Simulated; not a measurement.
# Anthraquinone (C14H8O2): one molecule under many settings

How do the results and run time of anthraquinone (C14H8O2) respond when the settings are drawn wide?

Program: an electronic-structure code, Gaussian basis. Level of theory: the settings change from run to run. These are calculated values, not measurements.

3 further runs of the same task are left out: 3 that didn't finish. Runs told in other sessions of the task aren't counted.

**1. The molecule**

The structure was relaxed beforehand with PBE-D4/def2-SVP.

SMILES `O=C1c2ccccc2C(=O)c2ccccc21`, 24 atoms, charge 0, spin multiplicity 1.

Atoms are counted from 1 here; the program's logs count them from 0.

Bond lengths: O1–C2 1.232 Å, C2–C3 1.494 Å, C2–C16 1.494 Å, C3–C4 1.407 Å, C3–C8 1.417 Å, C4–C5 1.399 Å, C4–H17 1.100 Å, C5–C6 1.408 Å, C5–H18 1.101 Å, C6–C7 1.399 Å, C6–H19 1.101 Å, C7–C8 1.407 Å, C7–H20 1.100 Å, C8–C9 1.494 Å, C9–O10 1.232 Å, C9–C11 1.494 Å, C11–C12 1.407 Å, C11–C16 1.417 Å and more. Angles: O1–C2–C3 121.5°, O1–C2–C16 121.5°, C3–C2–C16 117.1°, C2–C3–C4 118.8°, C2–C3–C8 121.5°, C4–C3–C8 119.7°, C3–C4–C5 120.2°, C3–C4–H17 117.8°, C5–C4–H17 122.0°, C4–C5–C6 120.1°, C4–C5–H18 120.0°, C6–C5–H18 119.9°, C5–C6–C7 120.1°, C5–C6–H19 119.9°, C7–C6–H19 120.0°, C6–C7–C8 120.2°, C6–C7–H20 122.0°, C8–C7–H20 117.8° and more.

Geometry (Å):

```xyz
24
charge 0, multiplicity 1
O     0.1111   -2.5031   -1.0586
C     0.0608   -1.3698   -0.5795
C     1.2927   -0.6662   -0.1096
C     2.5331   -1.3219   -0.2210
C     3.7047   -0.6897    0.2103
C     3.6473    0.6064    0.7579
C     2.4184    1.2661    0.8724
C     1.2350    0.6381    0.4413
C    -0.0606    1.3704    0.5779
O    -0.1107    2.5042    1.0562
C    -1.2926    0.6665    0.1087
C    -2.5330    1.3220    0.2207
C    -3.7048    0.6893   -0.2095
C    -3.6475   -0.6069   -0.7567
C    -2.4184   -1.2663   -0.8721
C    -1.2349   -0.6377   -0.4420
H     2.5421   -2.3335   -0.6532
H     4.6729   -1.2057    0.1217
H     4.5707    1.1008    1.0962
H     2.3378    2.2786    1.2952
H    -2.5421    2.3337    0.6527
H    -4.6731    1.2051   -0.1202
H    -4.5710   -1.1016   -1.0940
H    -2.3379   -2.2788   -1.2947
```

**2. BHLYP/cc-pVDZ**

Set apart from the defaults: D3(BJ) dispersion.

File in.yaml:

```yaml
crystal:
  periodic: [false, false, false]
  atoms:
    - {symbol: O, position_ang: [0.111070, -2.503147, -1.058642]}
    - {symbol: C, position_ang: [0.060796, -1.369775, -0.579461]}
    - {symbol: C, position_ang: [1.292728, -0.666153, -0.109623]}
    - {symbol: C, position_ang: [2.533059, -1.321931, -0.220968]}
    - {symbol: C, position_ang: [3.704717, -0.689671, 0.210328]}
    - {symbol: C, position_ang: [3.647299, 0.606380, 0.757869]}
    - {symbol: C, position_ang: [2.418405, 1.266127, 0.872378]}
    - {symbol: C, position_ang: [1.234962, 0.638050, 0.441272]}
    - {symbol: C, position_ang: [-0.060574, 1.370444, 0.577867]}
    - {symbol: O, position_ang: [-0.110734, 2.504179, 1.056197]}
    - {symbol: C, position_ang: [-1.292600, 0.666544, 0.108687]}
    - {symbol: C, position_ang: [-2.533020, 1.322026, 0.220725]}
    - {symbol: C, position_ang: [-3.704841, 0.689312, -0.209477]}
    - {symbol: C, position_ang: [-3.647462, -0.606872, -0.756695]}
    - {symbol: C, position_ang: [-2.418449, -1.266256, -0.872059]}
    - {symbol: C, position_ang: [-1.234852, -0.637723, -0.442050]}
    - {symbol: H, position_ang: [2.542140, -2.333549, -0.653198]}
    - {symbol: H, position_ang: [4.672923, -1.205723, 0.121702]}
    - {symbol: H, position_ang: [4.570743, 1.100751, 1.096155]}
    - {symbol: H, position_ang: [2.337845, 2.278551, 1.295204]}
    - {symbol: H, position_ang: [-2.542060, 2.333730, 0.652745]}
    - {symbol: H, position_ang: [-4.673135, 1.205097, -0.120222]}
    - {symbol: H, position_ang: [-4.571035, -1.101642, -1.094049]}
    - {symbol: H, position_ang: [-2.337915, -2.278759, -1.294694]}
basis:
  gaussian: {orbitals: cc-pVDZ}
hamiltonian: {xc: {name: BHLYP}, dispersion: d3bj}
scf: {omitted_lower_state_checks: [starts]}
output: {forces: true}
```

Command:

```sh
dft run in.yaml --threads 4 --pin off --events-out ev --progress --plain --max-ram 6963MiB
```

Output, shortened:

```text
Functional definition: BHLYP
  name "BHLYP"
  cite "Becke, J. Chem. Phys. 98, 1372 (1993) doi:10.1063/1.464304"
  cite "Becke, Phys. Rev. A 38, 3098 (1988) doi:10.1103/PhysRevA.38.3098"
  cite "Lee, Yang & Parr, Phys. Rev. B 37, 785 (1988) doi:10.1103/PhysRevB.37.785"
[...]
2452 factors; integrals over basis functions are off by at most 1.0e-3 eV
[...]
mean field -18732.98091010 eV, -688.4243507756 hartree, gradient 2.9e-5 eV, S^2 0.000000; 0 other end points of the search recorded, 0 dependent functions left out
[...]
reference -18732.98113608 eV, -688.4243590804 hartree; 54, 54 occupied and 210, 210 virtual orbitals, 2452 factors
Total energy: -18734.18441106 eV, -688.4685786202 hartree
Atom 0 at     0.111070    -2.503147    -1.058642 Å, force    -0.082292     1.855147     0.784381 eV/Å
Atom 1 at     0.060796    -1.369775    -0.579461 Å, force     0.054156    -1.225281    -0.517492 eV/Å
Atom 2 at     1.292728    -0.666153    -0.109623 Å, force     0.388110     0.220421     0.147186 eV/Å
Atom 3 at     2.533059    -1.321931    -0.220968 Å, force    -0.108425     0.144319     0.047275 eV/Å
Atom 4 at     3.704717    -0.689671     0.210328 Å, force    -0.190055     0.126891     0.028191 eV/Å
Atom 5 at     3.647299     0.606380     0.757869 Å, force    -0.179018    -0.122677    -0.076958 eV/Å
Atom 6 at     2.418405     1.266127     0.872378 Å, force    -0.095526    -0.142156    -0.074293 eV/Å
[...]
Atom 8 at    -0.060574     1.370444     0.577867 Å, force    -0.054293     1.225460     0.517134 eV/Å
Atom 9 at    -0.110734     2.504179     1.056197 Å, force     0.082096    -1.855661    -0.782795 eV/Å
Atom 10 at    -1.292600     0.666544     0.108687 Å, force    -0.387883    -0.220408    -0.147115 eV/Å
Atom 11 at    -2.533020     1.322026     0.220725 Å, force     0.108133    -0.144371    -0.047001 eV/Å
Atom 12 at    -3.704841     0.689312    -0.209477 Å, force     0.190333    -0.126655    -0.028448 eV/Å
Atom 13 at    -3.647462    -0.606872    -0.756695 Å, force     0.179003     0.122551     0.076694 eV/Å
Atom 14 at    -2.418449    -1.266256    -0.872059 Å, force     0.095544     0.142360     0.073716 eV/Å
Atom 15 at    -1.234852    -0.637723    -0.442050 Å, force    -0.407885     0.229231     0.042772 eV/Å
Atom 16 at     2.542140    -2.333549    -0.653198 Å, force     0.025954     0.599323     0.260307 eV/Å
Atom 17 at     4.672923    -1.205723     0.121702 Å, force    -0.547897     0.284739     0.047031 eV/Å
Atom 18 at     4.570743     1.100751     1.096155 Å, force    -0.523268    -0.272397    -0.188427 eV/Å
Atom 19 at     2.337845     2.278551     1.295204 Å, force     0.078954    -0.600445    -0.246613 eV/Å
Atom 20 at    -2.542060     2.333730     0.652745 Å, force    -0.025993    -0.599231    -0.260165 eV/Å
Atom 21 at    -4.673135     1.205097    -0.120222 Å, force     0.548069    -0.284624    -0.047353 eV/Å
Atom 22 at    -4.571035    -1.101642    -1.094049 Å, force     0.523402     0.272626     0.187863 eV/Å
Atom 23 at    -2.337915    -2.278759    -1.294694 Å, force    -0.078964     0.600466     0.246296 eV/Å
Dipole moment:    -0.000087    -0.000290     0.000689 e Å
Checks for a lower state left out: starts
```

Wall time 9 s (4 threads of Intel Xeon Platinum 8488C, shared host); peak memory 1.1 GiB.

Largest force 2.016 eV/Å, dipole 0.00 D.

**3. wB97X/6-31++G****

Options: relativity set to scalar.

Edit in.yaml of step 2 so:

```diff
@@ -28,4 +28,4 @@
 basis:
-  gaussian: {orbitals: cc-pVDZ}
-hamiltonian: {xc: {name: BHLYP}, dispersion: d3bj}
+  gaussian: {orbitals: "6-31++G**"}
+hamiltonian: {xc: {name: wB97X}, pseudopotentials: {relativity: scalar}}
 scf: {omitted_lower_state_checks: [starts]}
```

The command is unchanged.

Output, shortened:

```text
Functional definition: wB97X
  name "wB97X"
  cite "Chai & Head-Gordon, J. Chem. Phys. 128, 084106 (2008) doi:10.1063/1.2834918"
  cite "Becke, J. Chem. Phys. 107, 8554 (1997) doi:10.1063/1.475007"
[...]
  # The coefficients of nought are those of the uniform gas.
[...]
      + exact_x_lr(omega)
[...]
      + integral(e_c_pw_opposite_spin*poly(b97_u_opposite, 1, cos1, cos2, cos3, cos4))
[...]
3124 factors; integrals over basis functions are off by at most 9.9e-4 eV
824 factors; integrals over basis functions are off by at most 1.2e-5 eV
[...]
a density is far from that of the atoms, so the factors are made again for it
3190 factors; integrals over basis functions are off by at most 9.1e-4 eV
827 factors; integrals over basis functions are off by at most 1.1e-5 eV
[...]
Atom 15 at    -1.234852    -0.637723    -0.442050 Å, force    -0.525849     0.273827     0.046066 eV/Å
Atom 16 at     2.542140    -2.333549    -0.653198 Å, force     0.041998     0.454849     0.200605 eV/Å
Atom 17 at     4.672923    -1.205723     0.121702 Å, force    -0.447260     0.230998     0.037777 eV/Å
Atom 18 at     4.570743     1.100751     1.096155 Å, force    -0.427291    -0.220913    -0.153220 eV/Å
Atom 19 at     2.337845     2.278551     1.295204 Å, force     0.082212    -0.456205    -0.184342 eV/Å
Atom 20 at    -2.542060     2.333730     0.652745 Å, force    -0.042034    -0.454757    -0.200470 eV/Å
Atom 21 at    -4.673135     1.205097    -0.120222 Å, force     0.447420    -0.230911    -0.038033 eV/Å
Atom 22 at    -4.571035    -1.101642    -1.094049 Å, force     0.427410     0.221099     0.152759 eV/Å
Atom 23 at    -2.337915    -2.278759    -1.294694 Å, force    -0.082229     0.456200     0.184089 eV/Å
Dipole moment:    -0.000090    -0.000297     0.000706 e Å
Checks for a lower state left out: starts
```

Wall time 53 s (4 threads of Intel Xeon Platinum 8488C, shared host); peak memory 2.7 GiB.

Largest force 1.028 eV/Å, dipole 0.00 D.

**4. LC-wPBE/def2-mTZVPP**

This run has relativity set to scalar, the search for lower states set to full.

Edit in.yaml of step 3 so:

```diff
@@ -28,5 +28,5 @@
 basis:
-  gaussian: {orbitals: "6-31++G**"}
-hamiltonian: {xc: {name: wB97X}, pseudopotentials: {relativity: scalar}}
-scf: {omitted_lower_state_checks: [starts]}
+  gaussian: {orbitals: def2-mTZVPP}
+hamiltonian: {xc: {name: LC-wPBE}, pseudopotentials: {relativity: scalar}}
+scf: {lower_state_search: full}
 output: {forces: true}
```

Launched as before.

Output, shortened:

```text
Functional definition: LC-wPBE
  name "LC-wPBE"
  cite "Vydrov & Scuseria, J. Chem. Phys. 125, 234109 (2006) doi:10.1063/1.2409292"
  cite "Heyd & Scuseria, J. Chem. Phys. 120, 7274 (2004) doi:10.1063/1.1668634"
  cite "Ernzerhof & Perdew, J. Chem. Phys. 109, 3313 (1998) doi:10.1063/1.476928"
  cite "Perdew, Burke & Ernzerhof, Phys. Rev. Lett. 77, 3865 (1996) doi:10.1103/PhysRevLett.77.3865"
  parent pbe
[...]
3342 factors; their error is unknown
1003 factors; integrals over basis functions are off by at most 2.0e-5 eV
[...]
mean field -18742.53216315 eV, -688.7753528511 hartree, gradient 7.5e-5 eV, S^2 0.000000; 0 other end points of the search recorded, 0 dependent functions left out
[...]
reference -18742.53216316 eV, -688.7753528514 hartree; 54, 54 occupied and 300, 300 virtual orbitals, 3342 factors
Total energy: -18742.53216316 eV, -688.7753528514 hartree
Relativity: scalar
[...]
Atom 14 at    -2.418449    -1.266256    -0.872059 Å, force     0.105694     0.399501     0.185284 eV/Å
Atom 15 at    -1.234852    -0.637723    -0.442050 Å, force    -0.735926     0.424165     0.081681 eV/Å
Atom 16 at     2.542140    -2.333549    -0.653198 Å, force     0.040857     0.534627     0.234637 eV/Å
Atom 17 at     4.672923    -1.205723     0.121702 Å, force    -0.519950     0.270122     0.044590 eV/Å
Atom 18 at     4.570743     1.100751     1.096155 Å, force    -0.496586    -0.258407    -0.178780 eV/Å
Atom 19 at     2.337845     2.278551     1.295204 Å, force     0.088144    -0.536042    -0.217734 eV/Å
Atom 20 at    -2.542060     2.333730     0.652745 Å, force    -0.040897    -0.534544    -0.234481 eV/Å
Atom 21 at    -4.673135     1.205097    -0.120222 Å, force     0.520116    -0.270011    -0.044899 eV/Å
Atom 22 at    -4.571035    -1.101642    -1.094049 Å, force     0.496716     0.258627     0.178240 eV/Å
Atom 23 at    -2.337915    -2.278759    -1.294694 Å, force    -0.088160     0.536038     0.217481 eV/Å
Dipole moment:    -0.000087    -0.000287     0.000680 e Å
```

Wall time 11 s (4 threads of Intel Xeon Platinum 8488C, shared host); peak memory 1.5 GiB.

Largest force 1.807 eV/Å, dipole 0.00 D.

**5. B97M-V/def2-SVP**

Options: unrestricted orbitals, density fitting with def2-universal-jkfit.

Edit in.yaml of step 4 so:

```diff
@@ -28,5 +28,5 @@
 basis:
-  gaussian: {orbitals: def2-mTZVPP}
-hamiltonian: {xc: {name: LC-wPBE}, pseudopotentials: {relativity: scalar}}
-scf: {lower_state_search: full}
-output: {forces: true}
+  gaussian: {orbitals: def2-SVP, fitting: {mean_field: def2-universal-jkfit}}
+magnetization: {spin_polarized: true, initial_magnetization: 0}
+hamiltonian: {xc: {name: B97M-V}}
+scf: {omitted_lower_state_checks: [starts]}
```

Same command.

Output, shortened:

```text
Functional definition: B97M-V
  name "B97M-V"
  cite "Mardirossian & Head-Gordon, J. Chem. Phys. 142, 074111 (2015) doi:10.1063/1.4907719"
  cite "Becke, J. Chem. Phys. 107, 8554 (1997) doi:10.1063/1.475007"
  cite "Vydrov & Van Voorhis, J. Chem. Phys. 133, 244103 (2010) doi:10.1063/1.3521275"
  # Of w^i u^j: cxij and so on, Table III.
[...]
  gx(w, u) = cx00 + cx01*u + cx02*u^2 + (cx10 + cx11*u)*w
  gss(w, u) = css00 + css02*u^2 + css10*w + (css32*w^3 + css42*w^4)*u^2
  gos(w, u) = cos00 + cos01*u + cos03*u^3 + cos10*w + cos32*w^3*u^2
[...]
      + integral(e_c_pw_mod_opposite_spin*gos(b97_w_opposite, b97_u_opposite)) + vv10(b, c)
[...]
1348 factors; integrals over basis functions are off by at most 2.1e-1 eV
[...]
mean field -18728.53806631 eV, -688.2610792778 hartree, gradient 4.1e-5 eV, S^2 0.000000; 0 other end points of the search recorded, 0 dependent functions left out
reference -18728.53813590 eV, -688.2610818353 hartree; 54, 54 occupied and 210, 210 virtual orbitals, 1348 factors
Total energy: -18728.53813590 eV, -688.2610818353 hartree
Checks for a lower state left out: starts
```

Wall time 18 s (4 threads of Intel Xeon Platinum 8488C, shared host); peak memory 1.1 GiB.

⟨S²⟩ 0.000.

**6. The runs in one table**

| level | charge | multiplicity | geometry | functions | energy (eV) | time |
| --- | --- | --- | --- | --- | --- | --- |
| BHLYP/cc-pVDZ | 0 | 1 | relaxed | 264 | -18734.184 | 9 s |
| wB97X/6-31++G** | 0 | 1 | relaxed | 352 | -18746.571 | 53 s |
| LC-wPBE/def2-mTZVPP | 0 | 1 | relaxed | 354 | -18742.532 | 11 s |
| B97M-V/def2-SVP | 0 | 1 | relaxed | 264 | -18728.538 | 18 s |

**7. What came out**

```
                                         quantity                  value
                                             runs                      4
                                         quickest     BHLYP/cc-pVDZ, 9 s
                                          slowest  wB97X/6-31++G**, 53 s
spread of total energies, same state and geometry                18.0 eV
                  dipole, same state and geometry         0.00 to 0.00 D
```

**Reading.** Run time spans a factor of 6, from BHLYP/cc-pVDZ to wB97X/6-31++G**. The jobs differ in tasks and options as well as level. Total energies at one charge and spin differ by 18 eV between levels, so only differences within one level mean anything. At the PBE-D4/def2-SVP geometry and in the same state, the sound runs without point charges leave forces up to 2.02 eV/Å (BHLYP/cc-pVDZ).
